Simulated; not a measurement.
**ScCl: an axial (c/a) deformation path**

The task, for ScCl: look for other minima along an axial (c/a) path.

Method: DFT PBE+D3(BJ), scalar-relativistic, plane waves, PAW.

## Step 1: The structure to begin with

The structure is trigonal, space group R-3m (No. 166). The conventional cell has a = 3.473 Å, b = 3.473 Å, c = 26.710 Å, α = 90.00°, β = 90.00°, γ = 120.00°. Around Sc (site symmetry 3m) lie 3 Cl at 2.59 Å. Around Cl (site symmetry 3m) lie 3 Sc at 2.59 Å.

Structure file:

```
CELL_PARAMETERS angstrom
1.73650 1.00257 8.90333
-1.73650 1.00257 8.90333
0.00000 -2.00514 8.90333
ATOMIC_POSITIONS crystal
Sc 0.21370 0.21370 0.21370
Sc 0.78630 0.78630 0.78630
Cl 0.39140 0.39140 0.39140
Cl 0.60860 0.60860 0.60860
```

Source of the structure: the Crystallography Open Database.

## Step 2: A first look at the start

File input.yaml:

```yaml
crystal:
  lattice:
    - [1.7365008168, 1.002569214, 8.90333]
    - [-1.7365008168, 1.002569214, 8.90333]
    - [0.0, -2.0051384281, 8.90333]
  atoms:
    - { symbol: Sc, position: [0.2137, 0.2137, 0.2137] }
    - { symbol: Sc, position: [0.7863, 0.7863, 0.7863] }
    - { symbol: Cl, position: [0.3914, 0.3914, 0.3914] }
    - { symbol: Cl, position: [0.6086, 0.6086, 0.6086] }
basis:
  ecutwfc: 420
kpoints:
  mp_grid: { grid: [6, 6, 6] }
hamiltonian:
  xc: pbe
  dispersion: d3bj
scf:
  occupations: { method: gaussian, width: 0.1 }
output:
  forces: true
  stress: true
  eigenvalues: true
```

Launch:

```sh
> dft run input.yaml --threads 1 --pin off --max-ram 1228MiB --backend cpu --events-out ev --progress --plain --runs-dir out
```

Log:

```text
Warning: RAYON_NUM_THREADS=1 ignored (pool sized by the plan → 1); use --threads N
basis.fft_grid_basis auto: the FFT boxes are laid along the combinations [[1, 0, -1], [0, 1, -1], [0, 0, 1]] of the cell's own vectors, 3.473, 3.473 and 9.126 Å long. The dense box has 24×24×64 points. Along the cell's own vectors, as sized, it would have 64×64×64, 7.11 times as many. Of the 12 symmetry operations that the crystal satisfies within crystal.symmetry.tolerance (time reversal apart; of a slab, those that keep its plane) the dense box along the cell's own vectors carries 12, and the one as laid loses 8 of those. basis.fft_grid_basis: typed keeps the cell's own vectors: state it where this run's energies or levels are differenced outside the engine with another run's, or held beside a run that keeps those vectors.
Engine: dft, x86_64-unknown-linux-gnu
Pseudopotentials: kind: paw
Pseudopotential: Sc, paw, valence charge 11, recommended cutoff 420 eV (normal), Sc.paw
Pseudopotential: Cl, paw, valence charge 7, recommended cutoff 420 eV (normal), Cl.paw
Functional definition: PBE
  parameter kappa = 0.804
  parameter beta = 0.06672455060314922
  exchange = pbe_x(kappa = kappa, mu = beta*pi^2/3)
  correlation = pbe_c(beta = beta)
Crystal: 4 atoms, lattice volume = 93.002 Å³
Basis set: ecut = 420 eV, 1805 PW (Γ), FFT grids on a1−a3, a2−a3, a3, exchange–correlation on 48×48×128 points (8 copies of the dense FFT grid, shifted against one another)
Bands: 22, of which v1, the nominal top of the filled ones, is band 18 counted from 1 (17 counted from 0)
Symmetry: 12 space group operations
Space group: R-3m (ITA 166), of the structure as read, at distance tolerance 4.5e-5 Å
k-points: 32 of 216
Non-local potential: Sc, projectors of the file, l = 0: 3, l = 1: 2, l = 2: 3, l = 3: 1
Non-local potential: Cl, projectors of the file, l = 0: 2, l = 1: 2, l = 2: 2
PAW form: soft (Blöchl's): semilocal exchange-correlation on the pseudo side does not see the compensation charge
PAW one-centre angular grid: Sc, 590 points (default); XC on 64 Gauss nodes
PAW one-centre angular grid: Cl, 110 points (default); XC on 64 Gauss nodes
Initial density: superposition of atomic densities (neutral atoms: chi_scale 0, normalization atom), corrected by the library's trained network
Initial wavefunctions: pseudopotential atomic-orbital guess
Functional: x = pbe(κ = 0.804, μ = 0.2195149727645171), c = pbe(β = 0.06672455060314922)
SCF iter   1: F=—  HF=-6437.375873 eV  |F-HF|=—  |Δ(HF+E_count)|=         —  Δρ=1.88e-3  dr2=3.07e-3  ethr=1.77e-3  ⟨swp⟩=4.2  Hψ=3049  notcnv=0
preconditioner: auto → LDOS  [metal: Δε(μ)=0.011 eV  Ē_g=7.803 eV  σ=0.100 eV  W_gap=0.06  n_scr=24 (ndim 8)  ℏωp=17.2 eV  f_vac=0.036  D(μ)=11.74/eV (n_scr^D=174)  β→1.0]
SCF iter   2: F=—  HF=-6437.376532 eV  |F-HF|=—  |Δ(HF+E_count)|=   6.59e-4  Δρ=7.54e-4  dr2=7.27e-4  ethr=8.53e-6  ⟨swp⟩=2.3  Hψ=1419  notcnv=0
SCF iter   3: F=—  HF=-6437.376474 eV  |F-HF|=—  |Δ(HF+E_count)|=   5.77e-5  Δρ=4.06e-4  dr2=3.24e-4  ethr=2.02e-6  ⟨swp⟩=2.0  Hψ=1209  notcnv=0
SCF iter   4: F=—  HF=-6437.376439 eV  |F-HF|=—  |Δ(HF+E_count)|=   3.47e-5  Δρ=2.11e-4  dr2=9.86e-5  ethr=9.00e-7  ⟨swp⟩=2.3  Hψ=979  notcnv=0
SCF iter   5: F=—  HF=-6437.376409 eV  |F-HF|=—  |Δ(HF+E_count)|=   3.01e-5  Δρ=7.66e-5  dr2=1.40e-5  ethr=2.74e-7  ⟨swp⟩=2.0  Hψ=887  notcnv=0
SCF iter   6: F=—  HF=-6437.376408 eV  |F-HF|=—  |Δ(HF+E_count)|=   1.60e-6  Δρ=2.02e-5  dr2=1.14e-6  ethr=3.89e-8  ⟨swp⟩=2.1  Hψ=914  notcnv=0
SCF iter   7: F=-6437.376408 eV  HF=-6437.376408 eV  |F-HF|=4.79e-9  |Δ(HF+E_count)|=   9.88e-8  Δρ=7.54e-6  dr2=3.85e-8  ethr=2.78e-10  ⟨swp⟩=3.4  Hψ=2941  notcnv=0
SCF 1 converged in 7 iterations: F = -6437.376408 eV  dr2 = 3.85e-8
SCF converged after 7 iterations
Free energy (F): -6437.376408 eV
Harris-Foulkes:  -6437.376408 eV  (|F-HF|=4.79e-9)
Internal energy: -6437.317143 eV  (E = F + TS)
E sigma→0 (E₀):  -6437.346775 eV
Entropy (-TS):   -0.059265 eV (-14.816 meV/atom)
Fermi energy:    7.457320 eV
--- Per-component energies (eV) ---
  E_band       = -396.868196
  E_kinetic    = 845.286597
  E_local      = -2566.242382  (includes V_loc(G=0)·N_el)
  E_nonlocal   = 221.436803
  E_hartree    = 915.572238
  E_xc         = -423.849498
  E_vxc        = -503.624428  (∫ρ·V_xc dr)
  E_paw        = -3228.970393  (= ΣΔE_a)
  E_vpaw       = -224.869055  (= ΣTr[D̂ρ^β])
  E_aug_tail   = 0.000201  (compensation charges beyond the density's cutoff)
  E_ewald      = -2199.392259
  E_disp       = -1.158449  (pairwise vdW)
  E_smearing   = -0.059265  (= −TS)
  E_closure    = -0.000000  (closes the sum)
  Σ components = -6437.376408   (vs F -6437.376408, Δ=0.00e0)
--- Forces (eV/Å), atoms counted from 1 ---
  atom   1  Sc     0.00000000    -0.00000000     0.25191403
  atom   2  Sc    -0.00000000     0.00000000    -0.25191403
  atom   3  Cl    -0.00000000    -0.00000000     0.21296034
  atom   4  Cl     0.00000000     0.00000000    -0.21296034
  max |Σ_I F_I| component: 8.33e-17 eV/Å
--- Stress (GPa, compression-positive) ---
       -0.926725       0.000000       0.000000
        0.000000      -0.926725       0.000000
        0.000000       0.000000      -1.316842
  P = ⅓ Tr σ = -1.0568 GPa (-10.568 kbar)
--- Band table (eV; the first three rows and the last of 32) ---
  k-point 0: bands = ["-42.2456", "-42.2118", "-20.9571", "-20.7948", "-20.7948", "-20.7638", "-20.7571", "-20.7571", "-9.4073", "-9.2154", "1.2816", "2.4369", "3.7107", "3.7107", "3.8051", "3.8051", "5.3179", "7.6833", "8.9029", "8.9029", "9.0695", "9.3471"]
  k-point 1: bands = ["-42.2389", "-42.2091", "-20.9397", "-20.8574", "-20.8084", "-20.8020", "-20.7643", "-20.7472", "-9.2777", "-9.1095", "1.5568", "2.5540", "2.9570", "3.0365", "3.5649", "3.6846", "5.6965", "7.5272", "8.4022", "8.9991", "9.1060", "9.4971"]
  k-point 2: bands = ["-42.2243", "-42.2048", "-20.9506", "-20.9408", "-20.8455", "-20.8345", "-20.7799", "-20.7538", "-8.9977", "-8.8912", "1.7013", "1.8325", "2.2216", "2.7837", "3.3047", "3.4350", "6.2772", "7.3831", "7.6863", "8.7339", "9.3168", "10.0997"]
  k-point 31: bands = ["-42.2456", "-42.2118", "-20.9570", "-20.7948", "-20.7948", "-20.7640", "-20.7571", "-20.7571", "-9.3943", "-9.2293", "1.5396", "2.0215", "3.7377", "3.7377", "3.7772", "3.7772", "5.7491", "7.3743", "8.8847", "8.8847", "9.0882", "9.3776"]
```

Wall time 1.4 s (1 thread of an x86-64 CPU, shared host); peak memory 0.43 GiB.

No relaxation comes first: the listed cell is the starting point.

## Step 3: Zero of the scan

Edit input.yaml of step 2 so:

```diff
@@ -13,3 +13,3 @@
 kpoints:
-  mp_grid: { grid: [6, 6, 6] }
+  mp_grid: { grid: [18, 18, 18] }
 hamiltonian:
@@ -18,3 +18,3 @@
 scf:
-  occupations: { method: gaussian, width: 0.1 }
+  occupations: { method: gaussian, width: 0.15 }
 output:
```

Launch:

```sh
> dft run input.yaml --threads 1 --pin off --max-ram 1228MiB --backend cpu --events-out ev --progress --plain --runs-dir out
```

Log:

```text
Warning: RAYON_NUM_THREADS=1 ignored (pool sized by the plan → 1); use --threads N
basis.fft_grid_basis auto: the FFT boxes are laid along the combinations [[1, 0, -1], [0, 1, -1], [0, 0, 1]] of the cell's own vectors, 3.473, 3.473 and 9.126 Å long. The dense box has 24×24×64 points. Along the cell's own vectors, as sized, it would have 64×64×64, 7.11 times as many. Of the 12 symmetry operations that the crystal satisfies within crystal.symmetry.tolerance (time reversal apart; of a slab, those that keep its plane) the dense box along the cell's own vectors carries 12, and the one as laid loses 8 of those. basis.fft_grid_basis: typed keeps the cell's own vectors: state it where this run's energies or levels are differenced outside the engine with another run's, or held beside a run that keeps those vectors.
[... 9 set-up lines as earlier in the session ...]
Crystal: 4 atoms, lattice volume = 93.002 Å³
Basis set: ecut = 420 eV, 1805 PW (Γ), FFT grids on a1−a3, a2−a3, a3, exchange–correlation on 48×48×128 points (8 copies of the dense FFT grid, shifted against one another)
Bands: 22, of which v1, the nominal top of the filled ones, is band 18 counted from 1 (17 counted from 0)
[... 2 set-up lines as earlier in the session ...]
k-points: 580 of 5832
[... 8 set-up lines as earlier in the session ...]
SCF iter   1: F=—  HF=-6437.408317 eV  |F-HF|=—  |Δ(HF+E_count)|=         —  Δρ=1.77e-3  dr2=2.29e-3  ethr=1.77e-3  ⟨swp⟩=4.1  Hψ=55313  notcnv=0
preconditioner: auto → LDOS  [metal: Δε(μ)=0.002 eV  Ē_g=7.815 eV  σ=0.150 eV  W_gap=0.01  n_scr=24 (ndim 8)  ℏωp=17.2 eV  f_vac=0.036  D(μ)=8.45/eV (n_scr^D=100)  β→1.0]
SCF iter   2: F=—  HF=-6437.409233 eV  |F-HF|=—  |Δ(HF+E_count)|=   9.16e-4  Δρ=6.63e-4  dr2=5.12e-4  ethr=6.37e-6  ⟨swp⟩=2.4  Hψ=26810  notcnv=0
SCF iter   3: F=—  HF=-6437.409185 eV  |F-HF|=—  |Δ(HF+E_count)|=   4.75e-5  Δρ=3.47e-4  dr2=1.95e-4  ethr=1.42e-6  ⟨swp⟩=2.0  Hψ=22030  notcnv=0
SCF iter   4: F=—  HF=-6437.409159 eV  |F-HF|=—  |Δ(HF+E_count)|=   2.62e-5  Δρ=1.67e-4  dr2=4.68e-5  ethr=5.40e-7  ⟨swp⟩=2.1  Hψ=15480  notcnv=0
SCF iter   5: F=—  HF=-6437.409135 eV  |F-HF|=—  |Δ(HF+E_count)|=   2.38e-5  Δρ=5.14e-5  dr2=4.02e-6  ethr=1.30e-7  ⟨swp⟩=2.0  Hψ=17808  notcnv=0
SCF iter   6: F=—  HF=-6437.409135 eV  |F-HF|=—  |Δ(HF+E_count)|=   4.67e-7  Δρ=1.13e-5  dr2=3.67e-7  ethr=1.12e-8  ⟨swp⟩=2.2  Hψ=18111  notcnv=0
SCF iter   7: F=-6437.409135 eV  HF=-6437.409135 eV  |F-HF|=3.98e-9  |Δ(HF+E_count)|=   1.90e-8  Δρ=3.86e-6  dr2=1.31e-8  ethr=2.78e-10  ⟨swp⟩=4.9  Hψ=49058  notcnv=0
SCF 1 converged in 7 iterations: F = -6437.409135 eV  dr2 = 1.31e-8
SCF converged after 7 iterations
Free energy (F): -6437.409135 eV
Harris-Foulkes:  -6437.409135 eV  (|F-HF|=3.98e-9)
Internal energy: -6437.313958 eV  (E = F + TS)
E sigma→0 (E₀):  -6437.361546 eV
Entropy (-TS):   -0.095177 eV (-23.794 meV/atom)
Fermi energy:    7.467892 eV
--- Per-component energies (eV) ---
  E_band       = -396.925964
  E_kinetic    = 845.294952
  E_local      = -2566.175063  (includes V_loc(G=0)·N_el)
  E_nonlocal   = 221.426480
  E_hartree    = 915.510774
  E_xc         = -423.857140
  E_vxc        = -503.634058  (∫ρ·V_xc dr)
  E_paw        = -3228.963453  (= ΣΔE_a)
  E_vpaw       = -224.856146  (= ΣTr[D̂ρ^β])
  E_aug_tail   = 0.000201  (compensation charges beyond the density's cutoff)
  E_ewald      = -2199.392259
  E_disp       = -1.158449  (pairwise vdW)
  E_smearing   = -0.095177  (= −TS)
  E_closure    = -0.000000  (closes the sum)
  Σ components = -6437.409135   (vs F -6437.409135, Δ=0.00e0)
--- Forces (eV/Å), atoms counted from 1 ---
  atom   1  Sc     0.00000000    -0.00000000     0.23298862
  atom   2  Sc     0.00000000     0.00000000    -0.23298862
  atom   3  Cl     0.00000000    -0.00000000     0.18328519
  atom   4  Cl     0.00000000     0.00000000    -0.18328519
  max |Σ_I F_I| component: 4.34e-19 eV/Å
--- Stress (GPa, compression-positive) ---
       -0.977480       0.000000       0.000000
        0.000000      -0.977480       0.000000
        0.000000       0.000000      -1.082496
  P = ⅓ Tr σ = -1.0125 GPa (-10.125 kbar)
--- Band table (eV; the first three rows and the last of 580) ---
  k-point 0: bands = ["-42.2523", "-42.2185", "-20.9581", "-20.8040", "-20.8040", "-20.7663", "-20.7663", "-20.7648", "-9.4027", "-9.2108", "1.2845", "2.4402", "3.7141", "3.7141", "3.8084", "3.8084", "5.3150", "7.6812", "8.8962", "8.8962", "9.0668", "9.3404"]
  k-point 1: bands = ["-42.2515", "-42.2181", "-20.9559", "-20.8138", "-20.8056", "-20.7719", "-20.7671", "-20.7604", "-9.3874", "-9.1982", "1.3176", "2.4566", "3.6211", "3.6858", "3.6957", "3.7944", "5.3795", "7.6587", "8.8223", "8.9031", "9.0878", "9.3651"]
  k-point 2: bands = ["-42.2492", "-42.2172", "-20.9498", "-20.8364", "-20.8104", "-20.7877", "-20.7696", "-20.7537", "-9.3427", "-9.1616", "1.4134", "2.5013", "3.3499", "3.3961", "3.6441", "3.7531", "5.5253", "7.5990", "8.6379", "8.9315", "9.1231", "9.4125"]
  k-point 579: bands = ["-42.2523", "-42.2185", "-20.9580", "-20.8039", "-20.8039", "-20.7663", "-20.7663", "-20.7649", "-9.3896", "-9.2248", "1.5436", "2.0230", "3.7411", "3.7411", "3.7805", "3.7805", "5.7471", "7.3717", "8.8779", "8.8779", "9.0859", "9.3710"]
```

Run time: 21 s. Hardware: 1 thread of an x86-64 CPU, shared host; peak memory 1.1 GiB.

Reference values: F = -6437.4091 eV; pressure -1.01 GPa; largest force 0.233 eV/Å; gap on the mesh none (metal).

## Step 4: The scan: an axial (c/a) deformation path

At fixed volume and fractional coordinates, lengths along (0.000, 0.000, 1.000) are scaled against those across it; ρ is that ratio over its starting value.

## Step 5: ρ = 0.850

Edit input.yaml of step 3 so:

```diff
@@ -2,5 +2,5 @@
   lattice:
-    - [1.7365008168, 1.002569214, 8.90333]
-    - [-1.7365008168, 1.002569214, 8.90333]
-    - [0.0, -2.0051384281, 8.90333]
+    - [1.8331669411, 1.0583794269, 7.9891103733]
+    - [-1.8331669411, 1.0583794269, 7.9891103733]
+    - [0.0, -2.1167588539, 7.9891103733]
   atoms:
```

Launch:

```sh
> dft run input.yaml --threads 1 --pin off --max-ram 1228MiB --backend cpu --events-out ev --progress --plain --runs-dir out
```

Log:

```text
Warning: RAYON_NUM_THREADS=1 ignored (pool sized by the plan → 1); use --threads N
basis.fft_grid_basis auto: the FFT boxes are laid along the combinations [[1, 0, -1], [0, 1, -1], [0, 0, 1]] of the cell's own vectors, 3.666, 3.666 and 8.265 Å long. The dense box has 25×25×60 points. Along the cell's own vectors, as sized, it would have 60×60×60, 5.76 times as many. Of the 12 symmetry operations that the crystal satisfies within crystal.symmetry.tolerance (time reversal apart; of a slab, those that keep its plane) the dense box along the cell's own vectors carries 12, and the one as laid loses 8 of those. basis.fft_grid_basis: typed keeps the cell's own vectors: state it where this run's energies or levels are differenced outside the engine with another run's, or held beside a run that keeps those vectors.
[... 9 set-up lines as earlier in the session ...]
Crystal: 4 atoms, lattice volume = 93.002 Å³
Basis set: ecut = 420 eV, 1815 PW (Γ), FFT grids on a1−a3, a2−a3, a3, exchange–correlation on 50×50×120 points (8 copies of the dense FFT grid, shifted against one another)
Bands: 22, of which v1, the nominal top of the filled ones, is band 18 counted from 1 (17 counted from 0)
[... 2 set-up lines as earlier in the session ...]
k-points: 580 of 5832
[... 8 set-up lines as earlier in the session ...]
SCF iter   1: F=—  HF=-6437.050781 eV  |F-HF|=—  |Δ(HF+E_count)|=         —  Δρ=3.33e-3  dr2=1.35e-2  ethr=1.77e-3  ⟨swp⟩=4.1  Hψ=53380  notcnv=0
preconditioner: auto → LDOS  [metal: Δε(μ)=0.001 eV  Ē_g=8.039 eV  σ=0.150 eV  W_gap=0.00  n_scr=22 (ndim 8)  ℏωp=17.2 eV  f_vac=0.030  D(μ)=6.89/eV (n_scr^D=74)  β→1.0]
SCF iter   2: F=—  HF=-6437.049848 eV  |F-HF|=—  |Δ(HF+E_count)|=   9.33e-4  Δρ=1.13e-3  dr2=1.02e-3  ethr=3.74e-5  ⟨swp⟩=2.0  Hψ=22109  notcnv=0
SCF iter   3: F=—  HF=-6437.049894 eV  |F-HF|=—  |Δ(HF+E_count)|=   4.57e-5  Δρ=4.21e-4  dr2=3.42e-4  ethr=2.83e-6  ⟨swp⟩=2.0  Hψ=18720  notcnv=0
SCF iter   4: F=—  HF=-6437.049866 eV  |F-HF|=—  |Δ(HF+E_count)|=   2.84e-5  Δρ=2.20e-4  dr2=6.79e-5  ethr=9.50e-7  ⟨swp⟩=2.0  Hψ=16309  notcnv=0
SCF iter   5: F=—  HF=-6437.049852 eV  |F-HF|=—  |Δ(HF+E_count)|=   1.33e-5  Δρ=5.63e-5  dr2=9.51e-6  ethr=1.89e-7  ⟨swp⟩=2.0  Hψ=18525  notcnv=0
SCF iter   6: F=—  HF=-6437.049851 eV  |F-HF|=—  |Δ(HF+E_count)|=   8.76e-7  Δρ=1.50e-5  dr2=6.11e-7  ethr=2.64e-8  ⟨swp⟩=2.0  Hψ=16878  notcnv=0
SCF iter   7: F=-6437.049851 eV  HF=-6437.049851 eV  |F-HF|=9.88e-9  |Δ(HF+E_count)|=   1.29e-8  Δρ=3.90e-6  dr2=2.24e-8  ethr=2.78e-10  ⟨swp⟩=5.1  Hψ=50561  notcnv=0
SCF 1 converged in 7 iterations: F = -6437.049851 eV  dr2 = 2.24e-8
SCF converged after 7 iterations
Free energy (F): -6437.049851 eV
Harris-Foulkes:  -6437.049851 eV  (|F-HF|=9.88e-9)
Internal energy: -6436.972680 eV  (E = F + TS)
E sigma→0 (E₀):  -6437.011266 eV
Entropy (-TS):   -0.077171 eV (-19.293 meV/atom)
Fermi energy:    7.625862 eV
--- Per-component energies (eV) ---
  E_band       = -394.450803
  E_kinetic    = 846.093224
  E_local      = -2476.020085  (includes V_loc(G=0)·N_el)
  E_nonlocal   = 221.928569
  E_hartree    = 871.221022
  E_xc         = -423.961133
  E_vxc        = -503.773040  (∫ρ·V_xc dr)
  E_paw        = -3229.181232  (= ΣΔE_a)
  E_vpaw       = -225.125117  (= ΣTr[D̂ρ^β])
  E_aug_tail   = 0.000200  (compensation charges beyond the density's cutoff)
  E_ewald      = -2245.891762
  E_disp       = -1.161484  (pairwise vdW)
  E_smearing   = -0.077171  (= −TS)
  E_closure    = -0.000000  (closes the sum)
  Σ components = -6437.049851   (vs F -6437.049851, Δ=0.00e0)
--- Forces (eV/Å), atoms counted from 1 ---
  atom   1  Sc    -0.00000000    -0.00000000     1.21137747
  atom   2  Sc     0.00000000     0.00000000    -1.21137747
  atom   3  Cl     0.00000000     0.00000000    -0.18843875
  atom   4  Cl     0.00000000    -0.00000000     0.18843875
  max |Σ_I F_I| component: 2.78e-16 eV/Å
--- Stress (GPa, compression-positive) ---
       -3.525361       0.000000      -0.000000
        0.000000      -3.525361      -0.000000
        0.000000      -0.000000       7.829571
  P = ⅓ Tr σ = 0.2596 GPa (2.596 kbar)
--- Band table (eV; the first three rows and the last of 580) ---
  k-point 0: bands = ["-42.1148", "-42.0609", "-20.8363", "-20.7156", "-20.7156", "-20.6424", "-20.6424", "-20.6031", "-9.3856", "-9.0588", "1.3443", "2.8489", "3.1596", "3.1596", "3.3474", "3.3474", "5.9478", "8.2145", "8.8295", "8.8295", "9.3045", "9.3045"]
  k-point 1: bands = ["-42.1142", "-42.0610", "-20.8349", "-20.7220", "-20.7170", "-20.6455", "-20.6426", "-20.6008", "-9.3737", "-9.0517", "1.3723", "2.8465", "3.1100", "3.1462", "3.2614", "3.3413", "6.0112", "8.1468", "8.7518", "8.8110", "9.3504", "9.3964"]
  k-point 2: bands = ["-42.1122", "-42.0613", "-20.8310", "-20.7386", "-20.7210", "-20.6539", "-20.6431", "-20.5957", "-9.3394", "-9.0313", "1.4527", "2.7927", "3.0082", "3.0494", "3.1090", "3.3223", "6.1659", "7.9903", "8.5775", "8.7850", "9.4556", "9.5842"]
  k-point 579: bands = ["-42.1148", "-42.0609", "-20.8359", "-20.7156", "-20.7156", "-20.6425", "-20.6425", "-20.6036", "-9.3642", "-9.0825", "1.6448", "2.3298", "3.2006", "3.2006", "3.3042", "3.3042", "6.5349", "8.0157", "8.7839", "8.7839", "9.3141", "9.3141"]
```

Run time: 22 s. Hardware: 1 thread of an x86-64 CPU, shared host; peak memory 1.1 GiB.

(Continued in part 2 of 2.)
